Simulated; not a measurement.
# C2H10NO2SiY: a spread of methods and bases

How do the results and run time of C2H10NO2SiY respond when the settings are drawn wide?

Computed with an electronic-structure code, Gaussian basis. Level: the settings change from run to run.

2 further runs of the same task are left out: 1 for a known fault of the program, 1 that didn't finish.

**1. The geometry**

An earlier PBE0-D4 in a triple-zeta def2 set relaxation fixed the geometry. Y takes a core potential in def2 sets; no spin-orbit term is included.

SMILES `C[N](C)[Y]([OH])[O][SiH3]`, 17 atoms, charge 0, spin multiplicity 1.

Atoms are counted from 1 here; the program's logs count them from 0.

Bond lengths: C1–N2 1.443 Å, C1–H8 1.097 Å, C1–H9 1.102 Å, C1–H10 1.102 Å, N2–C3 1.441 Å, N2–Y4 2.139 Å, C3–H11 1.102 Å, C3–H12 1.102 Å, C3–H13 1.095 Å, Y4–O5 2.026 Å, Y4–O6 2.074 Å, O5–H14 0.952 Å, O6–Si7 1.619 Å, Si7–H15 1.493 Å, Si7–H16 1.492 Å, Si7–H17 1.492 Å. Angles: N2–C1–H8 111.1°, N2–C1–H9 112.2°, N2–C1–H10 112.2°, H8–C1–H9 107.2°, H8–C1–H10 107.2°, H9–C1–H10 106.7°, C1–N2–C3 111.2°, C1–N2–Y4 122.5°, C3–N2–Y4 126.3°, N2–C3–H11 112.1°, N2–C3–H12 112.1°, N2–C3–H13 110.9°, H11–C3–H12 106.6°, H11–C3–H13 107.4°, H12–C3–H13 107.4°, N2–Y4–O5 116.1°, N2–Y4–O6 116.6°, O5–Y4–O6 127.2° and more.

**2. PBE-QIDH/def2-TZVPD**

File in.yaml:

```yaml
crystal:
  periodic: [false, false, false]
  atoms:
    - {symbol: C, position_ang: [1.229589, -1.579746, -0.237037]}
    - {symbol: N, position_ang: [0.784564, -0.466532, -1.039392]}
    - {symbol: C, position_ang: [1.379560, -0.499164, -2.351785]}
    - {symbol: Y, position_ang: [-0.584399, 1.004554, -0.305226]}
    - {symbol: O, position_ang: [-1.077174, 2.487268, -1.594290]}
    - {symbol: O, position_ang: [-1.255855, 0.760551, 1.641766]}
    - {symbol: Si, position_ang: [-1.806520, 0.605078, 3.156555]}
    - {symbol: H, position_ang: [0.777179, -1.553055, 0.761498]}
    - {symbol: H, position_ang: [0.965390, -2.549961, -0.687958]}
    - {symbol: H, position_ang: [2.322878, -1.582404, -0.098493]}
    - {symbol: H, position_ang: [2.479921, -0.452751, -2.309789]}
    - {symbol: H, position_ang: [1.123719, -1.420036, -2.900626]}
    - {symbol: H, position_ang: [1.039205, 0.347625, -2.956875]}
    - {symbol: H, position_ang: [-1.407537, 3.243959, -2.069009]}
    - {symbol: H, position_ang: [-2.569339, 1.812960, 3.588763]}
    - {symbol: H, position_ang: [-2.716796, -0.571023, 3.280472]}
    - {symbol: H, position_ang: [-0.684374, 0.412675, 4.121415]}
basis:
  gaussian: {orbitals: def2-TZVPD}
hamiltonian: {xc: {name: PBE-QIDH}}
output: {forces: true}
```

On the command line:

```
$ dft run in.yaml --threads 2 --pin off --events-out ev --progress --plain --max-ram 22528MiB --backend cuda --devices 0, --max-vram 18GiB
```

What it wrote, cut to the lines that bear on the results:

```text
Functional definition: PBE-QIDH
  name "PBE-QIDH"
  cite "Brémond, Sancho-García, Pérez-Jiménez & Adamo, J. Chem. Phys. 141, 031101 (2014) doi:10.1063/1.4890314"
  cite "Perdew, Burke & Ernzerhof, Phys. Rev. Lett. 77, 3865 (1996) doi:10.1103/PhysRevLett.77.3865"
[...]
2590 factors; integrals over basis functions are off by at most 8.2e-4 eV
[...]
mean field -16718.57189612 eV, -614.3961849275 hartree, gradient 4.3e-6 eV, S^2 0.000000; 0 other end points of the search recorded, 0 dependent functions left out
10 core orbitals not correlated: weight in the atoms' cores, before any rotation towards them, 1.000 or more for the frozen orbitals, at most 0.000 for the correlated occupied ones
reference -16718.57191941 eV, -614.3961857832 hartree; 25, 25 occupied and 329, 329 virtual orbitals, 2590 factors
second order -43.10818344 eV of doubles, -0.00000000 eV of singles
[...]
Total energy: -16732.94131389 eV, -614.9242512904 hartree
Atom 0 at     1.229589    -1.579746    -0.237037 Å, force     0.070677    -0.102325     0.006607 eV/Å
Atom 1 at     0.784564    -0.466532    -1.039392 Å, force     0.034744    -0.035360    -0.018822 eV/Å
Atom 2 at     1.379560    -0.499164    -2.351785 Å, force     0.075730    -0.059116    -0.077954 eV/Å
Atom 3 at    -0.584399     1.004554    -0.305226 Å, force     0.017202    -0.028465     0.009004 eV/Å
Atom 4 at    -1.077174     2.487268    -1.594290 Å, force    -0.075490     0.156392    -0.081622 eV/Å
Atom 5 at    -1.255855     0.760551     1.641766 Å, force    -0.065778    -0.011442     0.166707 eV/Å
Atom 6 at    -1.806520     0.605078     3.156555 Å, force    -0.007441    -0.000283     0.020591 eV/Å
Atom 7 at     0.777179    -1.553055     0.761498 Å, force     0.051259     0.003216    -0.124053 eV/Å
Atom 8 at     0.965390    -2.549961    -0.687958 Å, force     0.027330     0.142486     0.053292 eV/Å
Atom 9 at     2.322878    -1.582404    -0.098493 Å, force    -0.152572     0.015193    -0.024839 eV/Å
Atom 10 at     2.479921    -0.452751    -2.309789 Å, force    -0.155872    -0.002669     0.008591 eV/Å
Atom 11 at     1.123719    -1.420036    -2.900626 Å, force     0.025517     0.126224     0.087331 eV/Å
Atom 12 at     1.039205     0.347625    -2.956875 Å, force     0.038615    -0.101734     0.078093 eV/Å
Atom 13 at    -1.407537     3.243959    -2.069009 Å, force     0.056408    -0.117776     0.061634 eV/Å
Atom 14 at    -2.569339     1.812960     3.588763 Å, force     0.077043    -0.117404    -0.048983 eV/Å
Atom 15 at    -2.716796    -0.571023     3.280472 Å, force     0.089053     0.114168    -0.017220 eV/Å
Atom 16 at    -0.684374     0.412675     4.121415 Å, force    -0.106425     0.018894    -0.098357 eV/Å
Dipole moment:     0.056067     0.128726    -0.343827 e Å
```

Run time: 21 s. Hardware: 1 × H100 (card shared with other runs) with 2 threads of AMD EPYC 7R13, shared host; peak host memory 2.4 GiB.

Largest force 0.192 eV/Å, dipole 1.78 D.

**3. B97/def2-mTZVPP**

This run has multiplicity 3, coordinates scaled by 1.12, high accuracy.

File in.yaml:

```yaml
crystal:
  periodic: [false, false, false]
  atoms:
    - {symbol: C, position_ang: [1.377140, -1.769315, -0.265481]}
    - {symbol: N, position_ang: [0.878711, -0.522515, -1.164119]}
    - {symbol: C, position_ang: [1.545107, -0.559063, -2.634000]}
    - {symbol: Y, position_ang: [-0.654527, 1.125101, -0.341853]}
    - {symbol: O, position_ang: [-1.206435, 2.785740, -1.785604]}
    - {symbol: O, position_ang: [-1.406558, 0.851817, 1.838777]}
    - {symbol: Si, position_ang: [-2.023303, 0.677687, 3.535342]}
    - {symbol: H, position_ang: [0.870440, -1.739421, 0.852878]}
    - {symbol: H, position_ang: [1.081237, -2.855956, -0.770513]}
    - {symbol: H, position_ang: [2.601624, -1.772292, -0.110312]}
    - {symbol: H, position_ang: [2.777511, -0.507081, -2.586963]}
    - {symbol: H, position_ang: [1.258566, -1.590440, -3.248701]}
    - {symbol: H, position_ang: [1.163910, 0.389340, -3.311700]}
    - {symbol: H, position_ang: [-1.576442, 3.633234, -2.317290]}
    - {symbol: H, position_ang: [-2.877660, 2.030516, 4.019414]}
    - {symbol: H, position_ang: [-3.042811, -0.639546, 3.674128]}
    - {symbol: H, position_ang: [-0.766499, 0.462196, 4.615985]}
basis:
  gaussian: {orbitals: def2-mTZVPP}
magnetization: {spin_polarized: true, initial_magnetization: 2}
hamiltonian: {xc: {name: B97}}
accuracy: high
output: {forces: true}
```

On the command line:

```
$ dft run in.yaml --threads 2 --pin off --events-out ev --progress --plain --max-ram 22528MiB --backend cpu
```

What it wrote, cut to the lines that bear on the results:

```text
Functional definition: B97
  name "B97"
  cite "Becke, J. Chem. Phys. 107, 8554 (1997) doi:10.1063/1.475007"
[...]
      + integral(e_c_pw_opposite_spin*poly(b97_u_opposite, cos0, cos1, cos2))
4783 factors; integrals over basis functions are off by at most 1.5e-7 eV
[...]
mean field -16738.80954383 eV, -615.1399047630 hartree, gradient 6.1e-8 eV, S^2 2.006481; 8 other end points of the search recorded, 0 dependent functions left out
[...]
reference -16738.80955096 eV, -615.1399050250 hartree; 36, 34 occupied and 184, 186 virtual orbitals, 4783 factors
Total energy: -16738.80955096 eV, -615.1399050250 hartree
Atom 0 at     1.377140    -1.769315    -0.265481 Å, force     0.217018    -0.635327     0.549089 eV/Å
Atom 1 at     0.878711    -0.522515    -1.164119 Å, force     2.851148    -3.137513    -1.404588 eV/Å
[...]
Atom 7 at     0.870440    -1.739421     0.852878 Å, force     1.146341     0.219703    -3.003131 eV/Å
Atom 8 at     1.081237    -2.855956    -0.770513 Å, force     0.642352     2.953954     1.005231 eV/Å
Atom 9 at     2.601624    -1.772292    -0.110312 Å, force    -3.111670     0.277935    -0.625193 eV/Å
Atom 10 at     2.777511    -0.507081    -2.586963 Å, force    -3.175719    -0.155259     0.228168 eV/Å
Atom 11 at     1.258566    -1.590440    -3.248701 Å, force     0.576978     2.521089     1.863044 eV/Å
Atom 12 at     1.163910     0.389340    -3.311700 Å, force     0.797558    -2.360974     2.034513 eV/Å
Atom 13 at    -1.576442     3.633234    -2.317290 Å, force     1.438178    -3.406155     2.249938 eV/Å
Atom 14 at    -2.877660     2.030516     4.019414 Å, force     1.156251    -1.811186    -0.671439 eV/Å
Atom 15 at    -3.042811    -0.639546     3.674128 Å, force     1.372896     1.738558    -0.204922 eV/Å
Atom 16 at    -0.766499     0.462196     4.615985 Å, force    -1.647143     0.272679    -1.457117 eV/Å
Dipole moment:     1.215987    -1.123879    -0.951463 e Å
```

Run time: 2.2 min. Hardware: 2 threads of AMD EPYC 7R13, shared host; peak memory 3.1 GiB.

Largest force 4.466 eV/Å, dipole 9.17 D, ⟨S²⟩ 2.006.

**4. wB97X/ANO-RCC-VTZP**

Set apart from the defaults: charge +1, multiplicity 2, atoms shaken by 0.15 Å.

File in.yaml:

```yaml
crystal:
  periodic: [false, false, false]
  atoms:
    - {symbol: C, position_ang: [1.317749, -1.526171, -0.306445]}
    - {symbol: N, position_ang: [0.481160, -0.333885, -1.275197]}
    - {symbol: C, position_ang: [1.394749, -0.414347, -2.686847]}
    - {symbol: Y, position_ang: [-0.580340, 1.043332, -0.140572]}
    - {symbol: O, position_ang: [-1.030457, 2.588300, -1.574079]}
    - {symbol: O, position_ang: [-0.938516, 0.799898, 1.624456]}
    - {symbol: Si, position_ang: [-1.900742, 0.528907, 3.093484]}
    - {symbol: H, position_ang: [0.885930, -1.544718, 0.662978]}
    - {symbol: H, position_ang: [0.744920, -2.351413, -0.712554]}
    - {symbol: H, position_ang: [2.225418, -1.597226, -0.128928]}
    - {symbol: H, position_ang: [2.540005, -0.357032, -2.086051]}
    - {symbol: H, position_ang: [1.238615, -1.388685, -2.926897]}
    - {symbol: H, position_ang: [1.387381, 0.274751, -2.876071]}
    - {symbol: H, position_ang: [-1.500732, 3.097160, -2.247470]}
    - {symbol: H, position_ang: [-2.730927, 1.729703, 3.582559]}
    - {symbol: H, position_ang: [-2.601617, -1.045654, 3.357298]}
    - {symbol: H, position_ang: [-0.630239, 0.465081, 4.150397]}
basis:
  gaussian: {orbitals: ANO-RCC-VTZP}
total_charge: 1
magnetization: {spin_polarized: true, initial_magnetization: 1}
hamiltonian: {xc: {name: wB97X}}
output: {forces: true}
```

On the command line:

```
$ dft run in.yaml --threads 2 --pin off --events-out ev --progress --plain --max-ram 22528MiB --backend cuda --devices 0, --max-vram 18GiB
```

What it wrote, cut to the lines that bear on the results:

```text
Functional definition: wB97X
  name "wB97X"
  cite "Chai & Head-Gordon, J. Chem. Phys. 128, 084106 (2008) doi:10.1063/1.2834918"
  cite "Becke, J. Chem. Phys. 107, 8554 (1997) doi:10.1063/1.475007"
[...]
  # The coefficients of nought are those of the uniform gas.
[...]
      + exact_x_lr(omega)
[...]
      + integral(e_c_pw_opposite_spin*poly(b97_u_opposite, 1, cos1, cos2, cos3, cos4))
2706 factors; their error is unknown
719 factors; integrals over basis functions are off by at most 7.8e-6 eV
[...]
mean field -107820.26161715 eV, -3962.3215312319 hartree, gradient 7.7e-5 eV, S^2 0.758825; 0 other end points of the search recorded, 0 dependent functions left out
[...]
reference -107820.26154542 eV, -3962.3215285962 hartree; 49, 48 occupied and 343, 344 virtual orbitals, 2706 factors
Total energy: -107820.26154542 eV, -3962.3215285962 hartree
Relativity: scalar
[...]
Atom 7 at     0.885930    -1.544718     0.662978 Å, force    -0.795481     0.804594     1.195166 eV/Å
Atom 8 at     0.744920    -2.351413    -0.712554 Å, force     0.834776    -0.656593    -0.573700 eV/Å
Atom 9 at     2.225418    -1.597226    -0.128928 Å, force     8.981410     0.014761    -0.046942 eV/Å
Atom 10 at     2.540005    -0.357032    -2.086051 Å, force    -2.961662    -0.684552    -2.029151 eV/Å
Atom 11 at     1.238615    -1.388685    -2.926897 Å, force    -0.503125    -2.022355    -2.204950 eV/Å
Atom 12 at     1.387381     0.274751    -2.876071 Å, force    -1.951042    40.366972   -14.336563 eV/Å
Atom 13 at    -1.500732     3.097160    -2.247470 Å, force     0.409963    -0.228959     0.636757 eV/Å
Atom 14 at    -2.730927     1.729703     3.582559 Å, force     0.270514    -0.900495    -0.947159 eV/Å
Atom 15 at    -2.601617    -1.045654     3.357298 Å, force     0.870431     2.688904    -1.073890 eV/Å
Atom 16 at    -0.630239     0.465081     4.150397 Å, force    -1.826758     0.070379    -1.275995 eV/Å
Dipole moment:     0.670779    -1.034591    -0.605927 e Å
```

It took 37 s on 1 × H100 (card shared with other runs) with 2 threads of AMD EPYC 7R13, shared host; peak host memory 1.9 GiB.

Largest force 42.882 eV/Å, ⟨S²⟩ 0.759.

(Continued in part 2 of 2.)
